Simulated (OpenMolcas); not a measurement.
# Ag⁵⁺ among point charges: CASSCF and CASPT2 levels and susceptibility, part 2 of 2

Aim: the splitting of the states of Ag⁵⁺ in the field of 6 point charges, its lowest levels with spin-orbit coupling and its magnetic susceptibility.

OpenMolcas 26.06; ANO-RCC-VDZP, DKH2, active space 6 electrons in 5 orbitals (4d), orbitals: per spin and parity. Surroundings: 6 point charges of -1.7 e arranged as an octahedron (Oh), 1.85 Å from the ion.

**7. CASPT2: IPEA 0.25, imaginary shift 0.1 (closed shells correlated: 4s 4p)**

a.inp

```
>>> COPY JOB001 $Project.JobIph
&CASPT2
Multistate=5 1 2 3 4 5
NoMult
Frozen=8 6
IPEA=0.25
Imaginary=0.1
MaxIter=60
WThr=0.0 0.3 0.05
PrWF=0.5
NoMix
>>> COPY JOB002 $Project.JobIph
&CASPT2
Multistate=45 1 2 3 4 5 6 7 8 9 10 11 12 13 14 15 16 17 18 19 20 21 22
23 24 25 26 27 28 29 30 31 32 33 34 35 36 37 38 39 40 41 42 43 44 45
NoMult
Frozen=8 6
IPEA=0.25
Imaginary=0.1
MaxIter=60
WThr=0.0 0.3 0.05
PrWF=0.5
NoMix
>>> COPY JOB003 $Project.JobIph
&CASPT2
Multistate=50 1 2 3 4 5 6 7 8 9 10 11 12 13 14 15 16 17 18 19 20 21 22
23 24 25 26 27 28 29 30 31 32 33 34 35 36 37 38 39 40 41 42 43 44 45 46
47 48 49 50
NoMult
Frozen=8 6
IPEA=0.25
Imaginary=0.1
MaxIter=60
WThr=0.0 0.3 0.05
PrWF=0.5
NoMix
```

Output:

```text
Orbital specifications:
      -----------------------

      Symmetry species                           1   2
                                                ag  au
      Frozen orbitals                            8   6
      Inactive orbitals                          1   3
      Active orbitals                            5   0
      Secondary orbitals                         7  13
      Deleted orbitals                           0   0
      Number of basis functions                 21  22
Type of calculation                        SS-CASPT2
      Fock operator                              state-specific
      IPEA shift                                 0.25
      Real shift                                 0.00
      Imaginary shift                            0.10
      The input orbitals will be transformed to quasi-canonical
Reference energy:       -5320.0646320302
      E2 (Non-variational):      -0.2119480287
      Shift correction:          -0.0000618366
      E2 (Variational):          -0.2120098653
      Total energy:           -5320.2766418955
      Residual norm:              0.0000000412
      Reference weight:           0.96609
      Contributions to the CASPT2 correlation energy
      Active & Virtual Only:         -0.0595584726
      One Inactive Excited:          -0.1050885402
      Two Inactive Excited:          -0.0473010158
Reference energy:       -5320.0646320302
      E2 (Non-variational):      -0.2119481142
      Shift correction:          -0.0000618376
      E2 (Variational):          -0.2120099517
      Total energy:           -5320.2766419820
      Residual norm:              0.0000000412
      Reference weight:           0.96609
      Contributions to the CASPT2 correlation energy
      Active & Virtual Only:         -0.0595585393
      One Inactive Excited:          -0.1050885603
      Two Inactive Excited:          -0.0473010145
::    CASPT2 Root  1     Total energy:  -5320.27664190
::    CASPT2 Root  2     Total energy:  -5320.27664198
::    CASPT2 Root  3     Total energy:  -5320.27664117
::    CASPT2 Root  4     Total energy:  -5320.24826317
::    CASPT2 Root  5     Total energy:  -5320.24826511
Orbital specifications:
      -----------------------

      Symmetry species                           1   2
                                                ag  au
      Frozen orbitals                            8   6
      Inactive orbitals                          1   3
      Active orbitals                            5   0
      Secondary orbitals                         7  13
      Deleted orbitals                           0   0
      Number of basis functions                 21  22
Type of calculation                        SS-CASPT2
      Fock operator                              state-specific
      IPEA shift                                 0.25
      Real shift                                 0.00
      Imaginary shift                            0.10
      The input orbitals will be transformed to quasi-canonical
Reference energy:       -5319.9757219662
      E2 (Non-variational):      -0.2168686716
      Shift correction:          -0.0000618773
      E2 (Variational):          -0.2169305489
      Total energy:           -5320.1926525150
      Residual norm:              0.0000004348
      Reference weight:           0.96561
      Contributions to the CASPT2 correlation energy
      Active & Virtual Only:         -0.0598237048
      One Inactive Excited:          -0.1093108369
      Two Inactive Excited:          -0.0477341298
Reference energy:       -5319.9757219662
      E2 (Non-variational):      -0.2168518904
      Shift correction:          -0.0000618614
      E2 (Variational):          -0.2169137519
      Total energy:           -5320.1926357180
      Residual norm:              0.0000004347
      Reference weight:           0.96562
      Contributions to the CASPT2 correlation energy
      Active & Virtual Only:         -0.0598192684
      One Inactive Excited:          -0.1093016325
      Two Inactive Excited:          -0.0477309895
::    CASPT2 Root  1     Total energy:  -5320.19265252
::    CASPT2 Root  2     Total energy:  -5320.19263572
::    CASPT2 Root  3     Total energy:  -5320.19129440
::    CASPT2 Root  4     Total energy:  -5320.18070563
::    CASPT2 Root  5     Total energy:  -5320.18151100
::    CASPT2 Root  6     Total energy:  -5320.18076006
::    CASPT2 Root  7     Total energy:  -5320.17247153
::    CASPT2 Root  8     Total energy:  -5320.17289612
::    CASPT2 Root  9     Total energy:  -5320.17294581
::    CASPT2 Root 10     Total energy:  -5320.16157462
::    CASPT2 Root 11     Total energy:  -5320.16143475
::    CASPT2 Root 12     Total energy:  -5320.16216471
::    CASPT2 Root 13     Total energy:  -5320.16209714
::    CASPT2 Root 14     Total energy:  -5320.16217456
::    CASPT2 Root 15     Total energy:  -5320.16374441
::    CASPT2 Root 16     Total energy:  -5320.16361002
::    CASPT2 Root 17     Total energy:  -5320.16352727
::    CASPT2 Root 18     Total energy:  -5320.14815627
::    CASPT2 Root 19     Total energy:  -5320.14818964
::    CASPT2 Root 20     Total energy:  -5320.14819178
::    CASPT2 Root 21     Total energy:  -5320.14884491
::    CASPT2 Root 22     Total energy:  -5320.14270371
::    CASPT2 Root 23     Total energy:  -5320.14279155
::    CASPT2 Root 24     Total energy:  -5320.14265112
::    CASPT2 Root 25     Total energy:  -5320.13802213
::    CASPT2 Root 26     Total energy:  -5320.13787462
::    CASPT2 Root 27     Total energy:  -5320.12816312
::    CASPT2 Root 28     Total energy:  -5320.11940609
::    CASPT2 Root 29     Total energy:  -5320.11940477
::    CASPT2 Root 30     Total energy:  -5320.11928509
Orbital specifications:
      -----------------------

      Symmetry species                           1   2
                                                ag  au
      Frozen orbitals                            8   6
      Inactive orbitals                          1   3
      Active orbitals                            5   0
      Secondary orbitals                         7  13
      Deleted orbitals                           0   0
      Number of basis functions                 21  22
Type of calculation                        SS-CASPT2
      Fock operator                              state-specific
      IPEA shift                                 0.25
      Real shift                                 0.00
      Imaginary shift                            0.10
      The input orbitals will be transformed to quasi-canonical
Reference energy:       -5319.9461123156
      E2 (Non-variational):      -0.2133853313
      Shift correction:          -0.0000574751
      E2 (Variational):          -0.2134428064
      Total energy:           -5320.1595551220
      Residual norm:              0.0000001417
      Reference weight:           0.96706
      Contributions to the CASPT2 correlation energy
      Active & Virtual Only:         -0.0588821157
      One Inactive Excited:          -0.1068165274
      Two Inactive Excited:          -0.0476866883
Reference energy:       -5319.9278878811
      E2 (Non-variational):      -0.2157778711
      Shift correction:          -0.0000610234
      E2 (Variational):          -0.2158388945
      Total energy:           -5320.1437267755
      Residual norm:              0.0000002705
      Reference weight:           0.96591
      Contributions to the CASPT2 correlation energy
      Active & Virtual Only:         -0.0581983148
      One Inactive Excited:          -0.1129247774
      Two Inactive Excited:          -0.0446547789
::    CASPT2 Root  1     Total energy:  -5320.15955512
::    CASPT2 Root  2     Total energy:  -5320.14372678
::    CASPT2 Root  3     Total energy:  -5320.14345667
::    CASPT2 Root  4     Total energy:  -5320.14309603
::    CASPT2 Root  5     Total energy:  -5320.12735082
::    CASPT2 Root  6     Total energy:  -5320.12725792
::    CASPT2 Root  7     Total energy:  -5320.12722497
::    CASPT2 Root  8     Total energy:  -5320.11979679
::    CASPT2 Root  9     Total energy:  -5320.11982135
::    CASPT2 Root 10     Total energy:  -5320.11741381
::    CASPT2 Root 11     Total energy:  -5320.11087910
::    CASPT2 Root 12     Total energy:  -5320.11089313
::    CASPT2 Root 13     Total energy:  -5320.11024876
::    CASPT2 Root 14     Total energy:  -5320.10665198
::    CASPT2 Root 15     Total energy:  -5320.10889626
::    CASPT2 Root 16     Total energy:  -5320.10887905
::    CASPT2 Root 17     Total energy:  -5320.10884213
::    CASPT2 Root 18     Total energy:  -5320.09408309
::    CASPT2 Root 19     Total energy:  -5320.09411834
::    CASPT2 Root 20     Total energy:  -5320.09144308
::    CASPT2 Root 21     Total energy:  -5320.09173059
::    CASPT2 Root 22     Total energy:  -5320.09142213
::    CASPT2 Root 23     Total energy:  -5320.09506895
::    CASPT2 Root 24     Total energy:  -5320.09518850
::    CASPT2 Root 25     Total energy:  -5320.09506433
::    CASPT2 Root 26     Total energy:  -5320.07734450
::    CASPT2 Root 27     Total energy:  -5320.07051871
::    CASPT2 Root 28     Total energy:  -5320.07053755
::    CASPT2 Root 29     Total energy:  -5320.05841309
::    CASPT2 Root 30     Total energy:  -5320.05038975
```

Time for this run: 9.6 s (1 thread, shared host).

SS-CASPT2: lowest energy less the reference's lowest, -0.2120 hartree; reference weights 0.958 to 0.967.

Spin-free states, with their symmetry labels:

```tsv
state	degeneracy	E (cm-1)	free-ion L (%)
5T2	3	0	D (100)
5E	2	6228	D (100)
3T1	3	18534	H (63)
3T2	3	20993	H (76)
3T1	3	22797	H (67)
3T1	3	24804	P (58)
3T2	3	25129	G (74)
3E	2	25270	H (79)
1A1	1	25698	I (48)
3A2	1	28048	F (100)
3T2	3	28194	F (72)
1T1	3	29237	I (67)
3T1	3	29393	H (42)
3E	2	30440	G (77)
3A1	1	32587	G (100)
1T2	3	32782	I (96)
1E	2	34421	G (67)
3T1	3	34518	G (46)
3T2	3	34722	D (91)
1A1	1	34946	I (48)
1T2	3	36426	I (71)
1T1	3	36821	G (66)
1A2	1	37308	I (97)
3E	2	38160	D (95)
```

With spin-orbit coupling:

| E (cm-1) | Degeneracy | Label | 2S+1 |
| --- | --- | --- | --- |
| 0 | 3 | T2 | 5 |
| 640 | 2 | E | 5 |
| 870 | 3 | T1 | 5 |
| 1480 | 1 | A1 | 5 |
| 2680 | 3 | T1 | 5 |
| 3020 | 3 | T2 | 5 |
| 8390 | 1 | A2 | 5 |
| 8460 | 3 | T2 | 5 |
| 8530 | 2 | E | 5 |
| 8870 | 3 | T1 | 5 |
| 9090 | 1 | A1 | 5 |
| 18410 | 1 | A1 | 3 |
| 18990 | 2 | E | 3 |
| 19540 | 3 | T2 | 3 |
| 20480 | 3 | T1 | 3 |
| 21910 | 3 | T1 | 3 |
| 22480 | 1 | A2 | 3 |
| 22610 | 2 | E | 3 |
| 22660 | 3 | T2 | 3 |
| 23480 | 2 | E | 3 |
| 24270 | 3 | T1 | 3 |
| 24290 | 3 | T2 | 3 |
| 25160 | 3 | T2 | 3 |
| 25300 | 1 | A1 | 3 |

Powder χT (cm³ K/mol): 3.45 at 2 K, 3.46 at 5 K, 3.47 at 10 K, 3.51 at 20 K, 3.61 at 50 K, 3.78 at 100 K, 3.95 at 150 K, 4.11 at 200 K, 4.25 at 250 K, 4.37 at 300 K.

**8. The methods side by side**

A. CASSCF
B. SS-CASPT2, IPEA 0.25, imaginary shift 0.1 (closed shells correlated: 4s 4p)

```tsv
method	ground state	first state of that spin (cm-1)	first gap with spin-orbit (cm-1)	χT at 300 K
A	5T2	5E 5970	625.8	4.40
B	5T2	5E 6228	637.4	4.37
```

**9. Summary of results**

This closing draws on all 2 parts.

| quantity | value |
| --- | --- |
| method | SS-CASPT2, IPEA 0.25, imaginary shift 0.1 (closed shells correlated: 4s 4p) |
| spin-free ground state | 5T2, 3-fold in its orbital part |
| first state of the same spin within the active space | 5E at 6230 cm⁻¹ |
| lowest level | 3-fold T2 |
| next level | 637.4 cm⁻¹ |
| χT at 300 K | 4.37 cm³ K/mol |
| effective moment at 300 K | 5.91 μB |

Cost by method:

```tsv
method	time of its own steps	time with the reference
A. CASSCF	47 s	47 s
B. SS-CASPT2, IPEA 0.25, imaginary shift 0.1, +4s 4p	9.6 s	57 s
```

Times are of one thread on a shared host.

What this shows: The spin-free ground state (5T2) comes to 100 % from free-ion D terms and keeps the highest spin of the shell. χT at 300 K is 4.37, against 3.01 cm³ K/mol for the spin alone, so orbital moment adds to it. An active space of the d shell alone favours high spin; real ions in strong fields can be low spin. CASPT2 does not keep the components of a term degenerate, and the means are used. The field of point charges can differ much from that of real complexes. With metal d orbitals alone active, the gaps between spin states are rough; where two lie within a few thousand cm-1, their order is open. This is an electrostatic model: the charges have no orbitals.

Time and hardware: of two timed runs behind this, the shorter needed 9.6 s of wall time and the longer 47 s, on one thread (processor not recorded). Launch command: `OMP_NUM_THREADS=1 MOLCAS_MEM=1689 MOLCAS_PROJECT=a pymolcas a.inp > a.log`.
